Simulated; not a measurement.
# C₂H₈Al₂: a spread of methods and bases, part 2 of 2

Gaussian basis; the settings change from run to run.

## 7. rPW86-PBE/cc-pVTZ-DK

Set apart from the defaults: charge -1, multiplicity 2, atoms shaken by 0.03 Å.

in.yaml reads:

```yaml
crystal:
  periodic: [false, false, false]
  atoms:
    - {symbol: C, position_ang: [-0.739091, 1.484244, -0.050279]}
    - {symbol: C, position_ang: [0.246852, 0.971872, 0.966006]}
    - {symbol: Al, position_ang: [0.938383, -0.858248, 0.684263]}
    - {symbol: Al, position_ang: [0.031643, -2.346148, -1.401158]}
    - {symbol: H, position_ang: [-0.377922, 1.510722, -1.081044]}
    - {symbol: H, position_ang: [-1.074196, 2.531204, 0.187417]}
    - {symbol: H, position_ang: [-1.611324, 0.880298, -0.072872]}
    - {symbol: H, position_ang: [1.128348, 1.591532, 1.001357]}
    - {symbol: H, position_ang: [-0.134892, 0.979498, 1.967649]}
    - {symbol: H, position_ang: [2.019107, -1.407656, 1.699940]}
    - {symbol: H, position_ang: [-1.199622, -3.229334, -1.260792]}
    - {symbol: H, position_ang: [0.854298, -2.272241, -2.721032]}
basis:
  gaussian: {orbitals: cc-pVTZ-DK}
total_charge: -1
magnetization: {spin_polarized: true, initial_magnetization: 1}
hamiltonian: {xc: {name: rPW86-PBE}}
output: {forces: true}
```

On the command line:

```
$ dft run in.yaml --threads 2 --pin off --events-out ev --progress --plain --max-ram 4352MiB
```

Output, cut to the lines that bear on the results:

```text
Functional definition: rPW86-PBE
  name "rPW86-PBE"
  cite "Murray, Lee & Langreth, J. Chem. Theory Comput. 5, 2754 (2009) doi:10.1021/ct900365q"
  cite "Perdew, Burke & Ernzerhof, Phys. Rev. Lett. 77, 3865 (1996) doi:10.1103/PhysRevLett.77.3865"
  parent pbe
[...]
1350 factors; their error is unknown
[...]
mean field -15444.25381431 eV, -567.5658591846 hartree, gradient 1.3e-5 eV, S^2 0.753893; 4 other end points of the search recorded, 0 dependent functions left out
[...]
reference -15444.25395949 eV, -567.5658645200 hartree; 24, 23 occupied and 216, 217 virtual orbitals, 1350 factors
Total energy: -15444.25395949 eV, -567.5658645200 hartree
Relativity: scalar
Atom 0 at    -0.739091     1.484244    -0.050279 Å, force    -0.055167     1.622303     0.108715 eV/Å
Atom 1 at     0.246852     0.971872     0.966006 Å, force     0.515339    -0.414002    -0.174913 eV/Å
Atom 2 at     0.938383    -0.858248     0.684263 Å, force    -0.632057    -1.173004    -1.556718 eV/Å
Atom 3 at     0.031643    -2.346148    -1.401158 Å, force     1.010467     1.218785     1.288089 eV/Å
Atom 4 at    -0.377922     1.510722    -1.081044 Å, force     0.307656    -0.155489    -0.044611 eV/Å
Atom 5 at    -1.074196     2.531204     0.187417 Å, force     0.080188    -0.454903    -0.145431 eV/Å
Atom 6 at    -1.611324     0.880298    -0.072872 Å, force    -1.054302    -0.692035    -0.065273 eV/Å
Atom 7 at     1.128348     1.591532     1.001357 Å, force     0.624094     0.555461     0.053886 eV/Å
Atom 8 at    -0.134892     0.979498     1.967649 Å, force    -0.588104     0.267363     0.898070 eV/Å
Atom 9 at     2.019107    -1.407656     1.699940 Å, force     0.559134     0.182437     0.501051 eV/Å
Atom 10 at    -1.199622    -3.229334    -1.260792 Å, force    -1.186605    -0.681093    -0.114851 eV/Å
Atom 11 at     0.854298    -2.272241    -2.721032 Å, force     0.419357    -0.275822    -0.748015 eV/Å
Dipole moment:    -0.127460     1.173241     0.632028 e Å
```

Run time: 47 s. Hardware: 2 threads of Arm Neoverse V1, shared host; peak memory 0.79 GiB.

Largest force 2.049 eV/Å, ⟨S²⟩ 0.754.

## 8. B97M-V/cc-pVTZ-DK

This run has unrestricted orbitals, density fitting with cc-pVTZ-jkfit, a point charge of 1.00 e beside it.

in.yaml reads:

```yaml
crystal:
  periodic: [false, false, false]
  atoms:
    - {symbol: C, position_ang: [-0.753535, 1.511573, -0.046382]}
    - {symbol: C, position_ang: [0.265346, 0.978474, 0.957618]}
    - {symbol: Al, position_ang: [0.920962, -0.854727, 0.664959]}
    - {symbol: Al, position_ang: [0.091829, -2.307961, -1.321879]}
    - {symbol: H, position_ang: [-0.350285, 1.521885, -1.063651]}
    - {symbol: H, position_ang: [-1.070533, 2.534045, 0.181440]}
    - {symbol: H, position_ang: [-1.657464, 0.895176, -0.069816]}
    - {symbol: H, position_ang: [1.146175, 1.634194, 0.996501]}
    - {symbol: H, position_ang: [-0.143842, 1.015514, 1.976797]}
    - {symbol: H, position_ang: [1.993892, -1.412796, 1.713983]}
    - {symbol: H, position_ang: [-1.179881, -3.268566, -1.208792]}
    - {symbol: H, position_ang: [0.814437, -2.301813, -2.746878]}
basis:
  gaussian: {orbitals: cc-pVTZ-DK, fitting: {mean_field: cc-pVTZ-jkfit}, point_charges: [{charge: 1.00, position_ang: [6.862, 0.793, -0.005]}]}
magnetization: {spin_polarized: true, initial_magnetization: 0}
hamiltonian: {xc: {name: B97M-V}}
output: {forces: true}
```

The command is unchanged.

Output, cut to the lines that bear on the results:

```text
Functional definition: B97M-V
  name "B97M-V"
  cite "Mardirossian & Head-Gordon, J. Chem. Phys. 142, 074111 (2015) doi:10.1063/1.4907719"
  cite "Becke, J. Chem. Phys. 107, 8554 (1997) doi:10.1063/1.475007"
  cite "Vydrov & Van Voorhis, J. Chem. Phys. 133, 244103 (2010) doi:10.1063/1.3521275"
  # Of w^i u^j: cxij and so on, Table III.
[...]
  gx(w, u) = cx00 + cx01*u + cx02*u^2 + (cx10 + cx11*u)*w
  gss(w, u) = css00 + css02*u^2 + css10*w + (css32*w^3 + css42*w^4)*u^2
  gos(w, u) = cos00 + cos01*u + cos03*u^3 + cos10*w + cos32*w^3*u^2
[...]
      + integral(e_c_pw_mod_opposite_spin*gos(b97_w_opposite, b97_u_opposite)) + vv10(b, c)
640 factors; integrals over basis functions are off by at most 7.5e-1 eV
[...]
mean field -15420.30189350 eV, -566.6856423301 hartree, gradient 6.7e-5 eV, S^2 0.000000; 0 other end points of the search recorded, 0 dependent functions left out
[...]
Atom 2 at     0.920962    -0.854727     0.664959 Å, force    -0.312425    -0.057944    -0.079761 eV/Å
Atom 3 at     0.091829    -2.307961    -1.321879 Å, force    -0.087445    -0.078461    -0.025608 eV/Å
Atom 4 at    -0.350285     1.521885    -1.063651 Å, force    -0.092618    -0.002094     0.184052 eV/Å
Atom 5 at    -1.070533     2.534045     0.181440 Å, force     0.052633    -0.230401    -0.060589 eV/Å
Atom 6 at    -1.657464     0.895176    -0.069816 Å, force     0.199811     0.139512     0.007509 eV/Å
Atom 7 at     1.146175     1.634194     0.996501 Å, force    -0.134300    -0.009091     0.031991 eV/Å
Atom 8 at    -0.143842     1.015514     1.976797 Å, force     0.092932     0.030010    -0.168330 eV/Å
Atom 9 at     1.993892    -1.412796     1.713983 Å, force     0.178086     0.060309     0.016160 eV/Å
Atom 10 at    -1.179881    -3.268566    -1.208792 Å, force     0.082678     0.074597     0.018012 eV/Å
Atom 11 at     0.814437    -2.301813    -2.746878 Å, force     0.041341     0.025298     0.032233 eV/Å
Dipole moment:    -0.258755     0.161161     0.064756 e Å
```

Wall time 26 s (2 threads of Arm Neoverse V1, shared host); peak memory 0.57 GiB.

Largest force 0.328 eV/Å, dipole 1.50 D, ⟨S²⟩ 0.000.

## 9. PBEsol/cc-pVDZ

Set apart from the defaults: charge +1, multiplicity 2, D3(BJ) dispersion, relativity set to none.

in.yaml, as its differences from that of step 8:

```diff
@@ -16,5 +16,6 @@
 basis:
-  gaussian: {orbitals: cc-pVTZ-DK, fitting: {mean_field: cc-pVTZ-jkfit}, point_charges: [{charge: 1.00, position_ang: [6.862, 0.793, -0.005]}]}
-magnetization: {spin_polarized: true, initial_magnetization: 0}
-hamiltonian: {xc: {name: B97M-V}}
+  gaussian: {orbitals: cc-pVDZ}
+total_charge: 1
+magnetization: {spin_polarized: true, initial_magnetization: 1}
+hamiltonian: {xc: {name: PBEsol}, dispersion: d3bj, pseudopotentials: {relativity: none}}
 output: {forces: true}
```

Same command.

Output, cut to the lines that bear on the results:

```text
Functional definition: PBEsol
  name "PBEsol"
  cite "Perdew et al., Phys. Rev. Lett. 100, 136406 (2008) doi:10.1103/PhysRevLett.100.136406"
  cite "Perdew, Burke & Ernzerhof, Phys. Rev. Lett. 77, 3865 (1996) doi:10.1103/PhysRevLett.77.3865"
  parent pbesol
[...]
1330 factors; their error is unknown
[...]
mean field -15341.31502202 eV, -563.7829283424 hartree, gradient 1.6e-5 eV, S^2 0.752099; 3 other end points of the search recorded, 0 dependent functions left out
[...]
reference -15341.31507626 eV, -563.7829303357 hartree; 23, 22 occupied and 81, 82 virtual orbitals, 1330 factors
Total energy: -15341.41202732 eV, -563.7864932216 hartree
Atom 0 at    -0.753535     1.511573    -0.046382 Å, force     0.465824    -0.539482     0.272324 eV/Å
Atom 1 at     0.265346     0.978474     0.957618 Å, force    -1.365534     0.861517    -1.241807 eV/Å
Atom 2 at     0.920962    -0.854727     0.664959 Å, force     0.831059     0.413096     1.341791 eV/Å
Atom 3 at     0.091829    -2.307961    -1.321879 Å, force    -0.502218    -0.721541    -1.104221 eV/Å
Atom 4 at    -0.350285     1.521885    -1.063651 Å, force     0.254073     0.162271    -0.526863 eV/Å
Atom 5 at    -1.070533     2.534045     0.181440 Å, force    -0.138152     0.623053     0.210968 eV/Å
Atom 6 at    -1.657464     0.895176    -0.069816 Å, force    -0.556213    -0.225823     0.089227 eV/Å
Atom 7 at     1.146175     1.634194     0.996501 Å, force     0.907616    -0.016849    -0.176998 eV/Å
Atom 8 at    -0.143842     1.015514     1.976797 Å, force    -0.236137    -0.562815     0.690306 eV/Å
Atom 9 at     1.993892    -1.412796     1.713983 Å, force     0.084430    -0.409352    -0.146389 eV/Å
Atom 10 at    -1.179881    -3.268566    -1.208792 Å, force    -0.194653     0.052013     0.544394 eV/Å
Atom 11 at     0.814437    -2.301813    -2.746878 Å, force     0.449905     0.363912     0.047268 eV/Å
Dipole moment:     0.074385    -0.262161    -0.066044 e Å
```

It took 5.5 s on 2 threads of Arm Neoverse V1, shared host.

Largest force 2.037 eV/Å, ⟨S²⟩ 0.752.

## 10. CAM-B3LYP/6-31G

Options: the search for lower states set to light.

in.yaml, as its differences from that of step 9:

```diff
@@ -16,6 +16,4 @@
 basis:
-  gaussian: {orbitals: cc-pVDZ}
-total_charge: 1
-magnetization: {spin_polarized: true, initial_magnetization: 1}
-hamiltonian: {xc: {name: PBEsol}, dispersion: d3bj, pseudopotentials: {relativity: none}}
-output: {forces: true}
+  gaussian: {orbitals: 6-31G}
+hamiltonian: {xc: {name: CAM-B3LYP}}
+scf: {lower_state_search: light}
```

Launched as before.

Output, cut to the lines that bear on the results:

```text
Functional definition: CAM-B3LYP
  name "CAM-B3LYP"
  cite "Yanai, Tew & Handy, Chem. Phys. Lett. 393, 51 (2004) doi:10.1016/j.cplett.2004.06.011"
  cite "Iikura, Tsuneda, Yanai & Hirao, J. Chem. Phys. 115, 3540 (2001) doi:10.1063/1.1383587"
  cite "Becke, Phys. Rev. A 38, 3098 (1988) doi:10.1103/PhysRevA.38.3098"
  cite "Lee, Yang & Parr, Phys. Rev. B 37, 785 (1988) doi:10.1103/PhysRevB.37.785"
  cite "Vosko, Wilk & Nusair, Can. J. Phys. 58, 1200 (1980) doi:10.1139/p80-159"
[...]
  # Exact exchange under (alpha + beta erf(omega r))/r, Becke's under what is left of 1/r.
[...]
786 factors; integrals over basis functions are off by at most 1.9e-4 eV
360 factors; integrals over basis functions are off by at most 6.5e-6 eV
[...]
mean field -15393.91201671 eV, -565.7158322457 hartree, gradient 7.1e-5 eV, S^2 0.000000; 0 other end points of the search recorded, 0 dependent functions left out
reference -15393.91216751 eV, -565.7158377877 hartree; 23, 23 occupied and 37, 37 virtual orbitals, 786 factors
Total energy: -15393.91216751 eV, -565.7158377877 hartree
```

It took 1.6 s on 2 threads of Arm Neoverse V1, shared host.

## 11. All runs side by side

```
               level  charge  multiplicity               geometry  functions  energy (eV)   time
 B2GP-PLYP/def2-TZVP       0             1                relaxed        184   -15386.988  9.5 s
         BHLYP/6-31G       0             1                 shaken         60   -15393.454  1.1 s
r2SCAN50/def2-mTZVPP       0             1                relaxed        122   -15416.933    6 s
     wB97M-V/pcseg-2       0             1                 shaken        240   -15388.032   95 s
    B3LYP5/6-31++G**      -1             2                relaxed        132   -15394.070   27 s
rPW86-PBE/cc-pVTZ-DK      -1             2                 shaken        240   -15444.254   47 s
   B97M-V/cc-pVTZ-DK       0             1  relaxed, point charge        240   -15420.302   26 s
      PBEsol/cc-pVDZ       1             2                relaxed        104   -15341.412  5.5 s
     CAM-B3LYP/6-31G       0             1                relaxed         60   -15393.912  1.6 s
```

## 12. What came out

The summary covers parts 1 to 2.

| quantity | value |
| --- | --- |
| runs | 9 |
| quickest | BHLYP/6-31G, 1.1 s |
| slowest | wB97M-V/pcseg-2, 95 s |
| spread of total energies, same state and geometry | 29.9 eV |

wB97M-V/pcseg-2 took 91 times as long as BHLYP/6-31G. The jobs differ in tasks and options as well as level. The totals spread over 30 eV; they can't be compared across methods or bases. Some of these runs are scalar-relativistic and others not, which shifts the totals of all-electron atoms past neon by eV; core potentials, where a basis has them, take the core out of the total altogether. At the PBE0-D4/def2-TZVP geometry and in the same state, runs without warnings or point charges leave forces up to 0.31 eV/Å (r2SCAN50/def2-mTZVPP), against 27.0 eV/Å where the atoms were moved.
